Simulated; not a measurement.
# LaS (111): surface energy and levels, part 3 of 4

The task, for LaS: cut the (111) surface, relax it and get its surface energy and levels.

The steps go on from the part before.

### Step 9. Single point on the unrelaxed (111) slab

Input file input.yaml:

```yaml
crystal:
  lattice:
    - [4.1049125969, 0.0, 0.0]
    - [-2.0524562984, 3.5549585892, 0.0]
    - [0.0, 0.0, 26.7307648512]
  atoms:
    - { symbol: S, position: [0.3333333333, 0.6666666667, 0.2805755855] }
    - { symbol: La, position: [0.6666666667, 0.3333333333, 0.3432682754] }
    - { symbol: S, position: [0.0, 0.0, 0.4059609652] }
    - { symbol: La, position: [0.3333333333, 0.6666666667, 0.4686536551] }
    - { symbol: S, position: [0.6666666667, 0.3333333333, 0.5313463449] }
    - { symbol: La, position: [0.0, 0.0, 0.5940390348] }
    - { symbol: S, position: [0.3333333333, 0.6666666667, 0.6567317246] }
    - { symbol: La, position: [0.6666666667, 0.3333333333, 0.7194244145] }
basis:
  ecutwfc: 420
kpoints:
  mp_grid: { grid: [9, 9, 1] }
hamiltonian:
  xc: pbesol
scf:
  occupations: { method: gaussian, width: 0.1 }
output:
  forces: true
  stress: true
  eigenvalues: true
  write_density: true
  write_potential: true
  elf: true
  volumetric_format: npy
efield:
  axis: 3
  dipole_correction: true
```

The run is started by

```
dft run input.yaml --threads 1 --pin off --max-ram 2560MiB --backend cpu --events-out ev --progress --plain --runs-dir out
```

Standard output:

```text
Warning: RAYON_NUM_THREADS=1 ignored (pool sized by the plan → 1); use --threads N
Engine: dft, aarch64-unknown-linux-gnu
Pseudopotentials: kind: paw
Pseudopotential: S, paw, valence charge 6, recommended cutoff 420 eV (normal), S.paw
Pseudopotential: La, paw, valence charge 11, recommended cutoff 420 eV (normal), La.paw
Functional definition: PBEsol
  exchange = pbesol_x
  correlation = pbesol_c
Crystal: 8 atoms, lattice volume = 390.077 Å³
Basis set: ecut = 420 eV, 7577 PW (Γ), exchange–correlation on 60×60×360 points (8 copies of the dense FFT grid, shifted against one another)
Bands: 42, of which v1, the nominal top of the filled ones, is band 34 counted from 1 (33 counted from 0)
Symmetry: 6 space group operations
Space group: P3m1 (ITA 156), of the structure as read, at distance tolerance 7.3e-5 Å
k-points: 12 of 81 (time reversal used)
Non-local potential: S, projectors of the file, l = 0: 2, l = 1: 2, l = 2: 2
Non-local potential: La, projectors of the file, l = 0: 3, l = 1: 2, l = 2: 2, l = 3: 3
PAW form: soft (Blöchl's): semilocal exchange-correlation on the pseudo side does not see the compensation charge
PAW frozen core: S, regenerated for the run's functional, and the local potential with it (the file was generated under x = pbe(κ = 0.804, μ = 0.2195149727645171), c = pbe(β = 0.06672455060314922))
PAW frozen core: La, regenerated for the run's functional, and the local potential with it (the file was generated under x = pbe(κ = 0.804, μ = 0.2195149727645171), c = pbe(β = 0.06672455060314922))
PAW one-centre angular grid: S, 110 points (default); XC on 64 Gauss nodes
PAW one-centre angular grid: La, 590 points (default); XC on 64 Gauss nodes
Initial density: superposition of atomic densities (neutral atoms: chi_scale 0, normalization atom), corrected by the library's trained network
Initial wavefunctions: pseudopotential atomic-orbital guess
Functional: x = pbesol(κ = 0.804, μ = 0.12345679012345678), c = pbesol(β = 0.046)
SCF iter   1: F=—  HF=-28199.407633 eV  |F-HF|=—  |Δ(HF+E_count)|=         —  Δρ=3.27e-3  dr2=2.27e-1  ethr=1.77e-3  p=0.304 e·Å  D=1.41e-1 V/Å  ΔV_dip=-3.77 eV  dr2_dipole=3.44e-2  V_vac-E_F(+/−)=3.17/6.94 eV  ⟨swp⟩=8.7  Hψ=2843  notcnv=0
efield: sawtooth ramp at fractional position 0.9500 (placed from the atoms, in the widest stretch of the axis that holds none; the zero of the levels goes with the place), width 0.1000; the density the first Hamiltonian is built on has a dipole p = 0.304 e·Å; the dipole correction subtracts the counter field D = 1.41e-1 V/Å, which shifts the + side's vacuum level by -3.77 eV against the − side's; the planar-averaged density in the ramp window peaks in size at 4.4e-5 e/Å³
preconditioner: auto → LDOS  [metal: Δε(μ)=0.050 eV  Ē_g=10.641 eV  σ=0.100 eV  W_gap=0.28  n_scr=70 (ndim 8)  ℏωp=14.6 eV  f_vac=0.418  D(μ)=3.74/eV (n_scr^D=10)  β→1.0]
SCF iter   2: F=—  HF=-28199.407693 eV  |F-HF|=—  |Δ(HF+E_count)|=   5.96e-5  Δρ=3.02e-3  dr2=1.41e-1  ethr=3.34e-4  p=0.297 e·Å  D=1.38e-1 V/Å  ΔV_dip=-3.68 eV  dr2_dipole=1.38e-3  V_vac-E_F(+/−)=3.22/6.91 eV  ⟨swp⟩=3.0  Hψ=984  notcnv=0  defer=18
SCF iter   3: F=—  HF=-28199.387399 eV  |F-HF|=—  |Δ(HF+E_count)|=   2.03e-2  Δρ=8.42e-4  dr2=1.29e-2  ethr=2.07e-4  p=0.307 e·Å  D=1.43e-1 V/Å  ΔV_dip=-3.81 eV  dr2_dipole=5.72e-4  V_vac-E_F(+/−)=3.23/7.05 eV  ⟨swp⟩=2.2  Hψ=731  notcnv=0  defer=18
SCF iter   4: F=—  HF=-28199.385790 eV  |F-HF|=—  |Δ(HF+E_count)|=   1.61e-3  Δρ=2.34e-4  dr2=6.70e-4  ethr=1.89e-5  p=0.300 e·Å  D=1.39e-1 V/Å  ΔV_dip=-3.72 eV  dr2_dipole=7.43e-7  V_vac-E_F(+/−)=3.25/6.98 eV  ⟨swp⟩=2.2  Hψ=673  notcnv=0  defer=18
SCF iter   5: F=—  HF=-28199.385750 eV  |F-HF|=—  |Δ(HF+E_count)|=   4.08e-5  Δρ=7.69e-5  dr2=1.03e-4  ethr=9.86e-7  p=0.299 e·Å  D=1.39e-1 V/Å  ΔV_dip=-3.71 eV  dr2_dipole=7.59e-6  V_vac-E_F(+/−)=3.27/6.99 eV  ⟨swp⟩=2.2  Hψ=817  notcnv=0  defer=18
SCF iter   6: F=—  HF=-28199.385756 eV  |F-HF|=—  |Δ(HF+E_count)|=   6.34e-6  Δρ=2.85e-5  dr2=9.61e-6  ethr=1.51e-7  p=0.298 e·Å  D=1.38e-1 V/Å  ΔV_dip=-3.69 eV  dr2_dipole=1.56e-10  V_vac-E_F(+/−)=3.29/6.98 eV  ⟨swp⟩=2.9  Hψ=775  notcnv=0  defer=18
SCF iter   7: F=—  HF=-28199.385755 eV  |F-HF|=—  |Δ(HF+E_count)|=   1.48e-6  Δρ=1.34e-5  dr2=3.11e-6  ethr=1.41e-8  p=0.297 e·Å  D=1.38e-1 V/Å  ΔV_dip=-3.69 eV  dr2_dipole=1.58e-7  V_vac-E_F(+/−)=3.30/6.98 eV  ⟨swp⟩=2.3  Hψ=853  notcnv=0  defer=18
SCF iter   8: F=—  HF=-28199.385755 eV  |F-HF|=—  |Δ(HF+E_count)|=   7.22e-7  Δρ=6.66e-6  dr2=4.11e-7  ethr=4.57e-9  p=0.297 e·Å  D=1.38e-1 V/Å  ΔV_dip=-3.68 eV  dr2_dipole=1.21e-8  V_vac-E_F(+/−)=3.30/6.98 eV  ⟨swp⟩=2.0  Hψ=733  notcnv=0  defer=18
SCF iter   9: F=-28199.385755 eV  HF=-28199.385755 eV  |F-HF|=1.19e-8  |Δ(HF+E_count)|=   4.75e-8  Δρ=2.41e-6  dr2=5.48e-8  ethr=1.47e-10  p=0.297 e·Å  D=1.38e-1 V/Å  ΔV_dip=-3.68 eV  dr2_dipole=5.96e-9  V_vac-E_F(+/−)=3.30/6.98 eV  ⟨swp⟩=27.2  Hψ=5282  notcnv=0
WARN: efield: at this solve's end the planar-averaged density reaches 5.29e-5 e/Å³ inside the ramp window [0.9126, 0.0874] (bound 1e-5 e/Å³); the window's nearer edge stands 5.16 Å from this solve's nearest atom along the axis. Its work functions, free energy, forces, stress, dipole, levels and responses can be off, and this figure does not tell by how much. A short vacuum, a low `basis.ecutwfc` or `basis.ecutrho_ratio` and negative occupations (`scf.occupations.method`) can put density there. See the manual's quickstart, § The vacuum guard
SCF 1 converged in 9 iterations: F = -28199.385755 eV  dr2 = 5.48e-8
WARN: The output density's exchange-correlation potential varies sharply where the density is thin. Do not read a vacuum level from v_tot or v_xc, or from such a field of the output density. On a cell that repeats whose density bears no net charge and no dipole along the vacuum's axis use v_es (v_loc + v_h of the components); under efield.dipole_correction with no amplitude use v_es + v_field, which holds any external_charges[].barrier, or the levels of the report's work_function block, which leave it out; under a non-zero efield.amplitude the vacuum is tilted and has no level; on a cell that repeats and bears such a dipole with no correction it is tilted too, and efield.dipole_correction with no amplitude gives each side of its ramp a level where efield: is served; in a cell that repeats whose density bears a net charge (total_charge, or a fill off its count) it is curved and has none; of a slab under crystal.periodic whose density bears no net charge use v_es, which has a level on each side, short of where the two are joined; of another it falls or rises all the way out and has none; of a slab beside external_charges read slab_vacuum_level instead, which it has where they leave it neutral. The grid or the basis barely resolves most such structure, and the values can differ between equally converged runs; as a rule a tighter scf.convergence.dr2_threshold does not remove it. Where the density itself ripples (under the LDA too) a higher basis.ecutwfc lessens it. The files hold the spikes' plane waves up to the density's cutoff. Files: v_tot_of_output_density and the like, and their columns of v_z.tsv (output.write_potential); v_xc_of_output_density and the like, and their columns of v_comp_z.tsv (output.write_potential_components). Measured: with its Gaussian average of σ = 0.25 Å subtracted twice, the exchange-correlation potential is over 0.1 eV at 17 of the grid points where the equally averaged density (valence and model cores) is under 1e-3 e/Å³, and 0.221 eV at the most among them, at an averaged density of 2.2e-8 e/Å³. See output.write_potential in the manual, Limitations
SCF converged after 9 iterations
Free energy (F): -28199.385755 eV
Harris-Foulkes:  -28199.385755 eV  (|F-HF|=1.19e-8)
Internal energy: -28199.365173 eV  (E = F + TS)
E sigma→0 (E₀):  -28199.375464 eV
Entropy (-TS):   -0.020582 eV (-2.573 meV/atom)
Fermi energy:    3.234547 eV
Dipole field:    D = 0.137640 V/Å  (p = 0.296710 e·Å, saw-weighted, corrected)
Work function:   Φ+ = 3.3023 eV   Φ− = 6.9825 eV
Levels:          The Fermi level and band energies are counted from a zero that moves with the ramp; work functions are not
Vacuum region:   at the solve's end the planar-averaged density reaches 5.29e-5 e/Å³ inside the ramp window [0.9126, 0.0874] (bound 1e-5 e/Å³)
--- Per-component energies (eV) ---
  E_band       = -622.013916
  E_kinetic    = 1198.564509
  E_local      = -33386.531831  (includes V_loc(G=0)·N_el)
  E_nonlocal   = 505.518222
  E_hartree    = 16143.400641
  E_xc         = -939.633702
  E_vxc        = -940.798905  (∫ρ·V_xc dr)
  E_paw        = -23654.441929  (= ΣΔE_a)
  E_vpaw       = -283.327128  (= ΣTr[D̂ρ^β])
  E_aug_tail   = 0.000006  (compensation charges beyond the density's cutoff)
  E_efield     = 0.020420  (sawtooth field / dipole correction)
  E_vefield    = -2.265758  (∫n·V_field dr)
  E_ewald      = 11932.812657
  E_core_change = 0.925835  (= ΣΔE_core)
  E_smearing   = -0.020582  (= −TS)
  E_closure    = -0.000000  (closes the sum)
  Σ components = -28199.385755   (vs F -28199.385755, Δ=0.00e0)
--- Forces (eV/Å), atoms counted from 1 ---
  atom   1  S      0.00000000     0.00000000     2.16234156
  atom   2  La    -0.00000000    -0.00000000    -3.09138389
  atom   3  S      0.00000000     0.00000000     0.58395099
  atom   4  La     0.00000000     0.00000000     0.34430357
  atom   5  S     -0.00000000     0.00000000    -0.03610013
  atom   6  La     0.00000000     0.00000000     0.22640467
  atom   7  S      0.00000000    -0.00000000     0.22893561
  atom   8  La    -0.00000000     0.00000000    -0.41852499
  max |Σ_I F_I| component: 7.26e-5 eV/Å
--- Stress (GPa, compression-positive) ---
       -0.590145       0.000000       0.000000
        0.000000      -0.590145       0.000000
       -0.000000       0.000000      -1.003545
  P = ⅓ Tr σ = -0.7279 GPa (-7.279 kbar)
--- Band table (eV; the first three rows and the last of 12) ---
  k-point 0: bands = ["-30.1851", "-29.6486", "-29.5463", "-28.6159", "-14.4413", "-14.0982", "-13.6110", "-13.6110", "-13.4873", "-13.1993", "-13.1993", "-13.1160", "-13.1160", "-12.7010", "-12.1418", "-12.1418", "-10.2780", "-9.6099", "-9.0988", "-6.9632", "-2.2373", "-1.4358", "-1.2943", "-1.2943", "-0.7731", "-0.7731", "-0.4666", "-0.1925", "-0.1925", "1.9606", "2.4278", "2.6181", "2.6181", "3.3467", "3.6197", "3.6650", "3.6650", "4.0095", "4.2059", "4.2059", "4.2528", "4.4686"]
  k-point 1: bands = ["-30.1795", "-29.6414", "-29.5403", "-28.6095", "-14.4003", "-14.0757", "-13.6925", "-13.6271", "-13.5212", "-13.2841", "-13.2229", "-13.2229", "-13.1291", "-12.6573", "-12.2588", "-12.1594", "-10.1235", "-9.5819", "-9.1780", "-6.9663", "-2.0880", "-1.5576", "-1.2519", "-1.0791", "-0.9548", "-0.7601", "-0.4247", "-0.3220", "-0.2301", "1.9221", "2.4904", "2.5707", "2.6088", "3.1020", "3.4258", "3.7425", "3.8067", "3.9073", "4.2477", "4.2886", "4.4457", "4.4858"]
  k-point 2: bands = ["-30.1652", "-29.6232", "-29.5249", "-28.5933", "-14.3157", "-14.0346", "-13.8607", "-13.7259", "-13.6675", "-13.4511", "-13.3106", "-13.2798", "-13.1639", "-12.6007", "-12.4949", "-12.2033", "-9.8587", "-9.5907", "-9.3095", "-6.9499", "-1.8444", "-1.5145", "-1.2239", "-1.1907", "-0.9665", "-0.7406", "-0.5527", "-0.3565", "-0.2728", "1.8380", "2.3657", "2.5347", "2.6060", "2.8147", "3.2754", "3.6758", "4.0991", "4.1429", "4.2664", "4.4393", "4.4837", "4.5321"]
  k-point 11: bands = ["-30.1307", "-29.5791", "-29.4873", "-28.5539", "-14.2665", "-14.0754", "-13.9977", "-13.9092", "-13.8959", "-13.7160", "-13.5367", "-13.4252", "-13.3300", "-12.7753", "-12.6516", "-12.3787", "-9.7062", "-9.6536", "-9.3550", "-6.8568", "-1.6337", "-1.5144", "-1.2856", "-1.0629", "-0.8930", "-0.7693", "-0.6911", "-0.4624", "-0.4530", "1.7706", "2.3380", "2.4999", "3.3557", "3.4024", "3.7049", "3.9345", "4.0150", "4.1996", "4.2141", "4.4354", "4.4932", "4.5332"]
```

Wall time 35 s (1 thread of Arm Neoverse V1, shared host); peak memory 0.55 GiB.

Read from this run: work function 3.30 eV (top face), 6.98 eV (bottom face); dipole along +c 0.297 e·Å per cell.

Plane-averaged electrostatic potential energy of an electron across the slab, counted from the Fermi level:

(z (Å), V (eV)): (1.78, 6.98), (2.38, 6.98), (2.67, 6.98), (3.27, 6.98), (3.56, 6.98), (4.16, 6.98), (4.75, 6.98), (5.05, 6.97), (5.64, 6.90), (5.94, 6.76), (6.53, 5.49), (7.13, -0.01), (7.43, -1.57), (8.02, -2.19), (8.32, -2.69), (8.91, -8.43), (9.21, -8.99), (9.80, -6.62), (10.40, -4.70), (10.69, -5.23), (11.29, -4.88), (11.58, -4.38), (12.18, -9.51), (12.77, -9.88), (13.07, -8.03), (13.66, -4.57), (13.96, -5.24), (14.55, -5.09), (15.15, -5.90), (15.44, -8.95), (16.04, -9.94), (16.34, -8.74), (16.93, -4.32), (17.52, -5.25), (17.82, -5.16), (18.41, -5.06), (18.71, -8.23), (19.31, -10.22), (19.60, -9.61), (20.20, -2.53), (20.79, 1.11), (21.09, 1.93), (21.68, 2.79), (21.98, 3.00), (22.57, 3.20), (23.17, 3.27), (23.46, 3.29), (24.06, 3.30), (24.35, 3.30), (24.95, 3.30)

Density in a lattice plane of the grid's cell (edges 4.10 and 26.73 Å, at 0.333 of the third edge), which holds La and S.

Ten even steps from ' ' (0.00 e/Å³) to '@' (1.68 e/Å³):
```
            
            
            
            
      --%%--
..  ..**@@**
......      
..::..      
..  ..==**==
      ::==::
  ..        
......      
..  ..@@%%@@
........::..
            
            
            
            
            
            
```
Columns run along the first of these edges and rows up along the second, over one cell in 6 and 20 even steps from the bottom left corner. Atoms in the plane (fractional): La at (0.67, 0.34), S at (0.67, 0.53), La at (0.67, 0.72).

ELF in the same plane.

Values, 12 rows by 6 columns:
```
0.00 0.00 0.00 0.00 0.00 0.00
0.22 0.33 0.22 0.09 0.05 0.09
0.13 0.26 0.13 0.74 0.87 0.74
0.48 0.70 0.48 0.11 0.20 0.11
0.16 0.49 0.16 0.26 0.59 0.26
0.14 0.14 0.14 0.77 0.86 0.77
0.50 0.63 0.50 0.15 0.07 0.15
0.16 0.21 0.16 0.81 0.14 0.81
0.51 0.66 0.51 0.08 0.01 0.08
0.00 0.00 0.00 0.00 0.00 0.00
0.00 0.00 0.00 0.00 0.00 0.00
0.00 0.00 0.00 0.00 0.00 0.00
```
Columns run along the first of these edges and rows up along the second, over one cell in 6 and 12 even steps from the bottom left corner. Atoms in the plane (fractional): La at (0.67, 0.34), S at (0.67, 0.53), La at (0.67, 0.72).

Both are smooth fields of the valence electrons: close to the nuclei they are not physical.

Outside the cores ELF peaks at 0.89 beside S, off the lines to its neighbours, 0.9 Å from S; 0.87 in the shell around S, 0.9 Å from S.

[end of part 3 of 4]
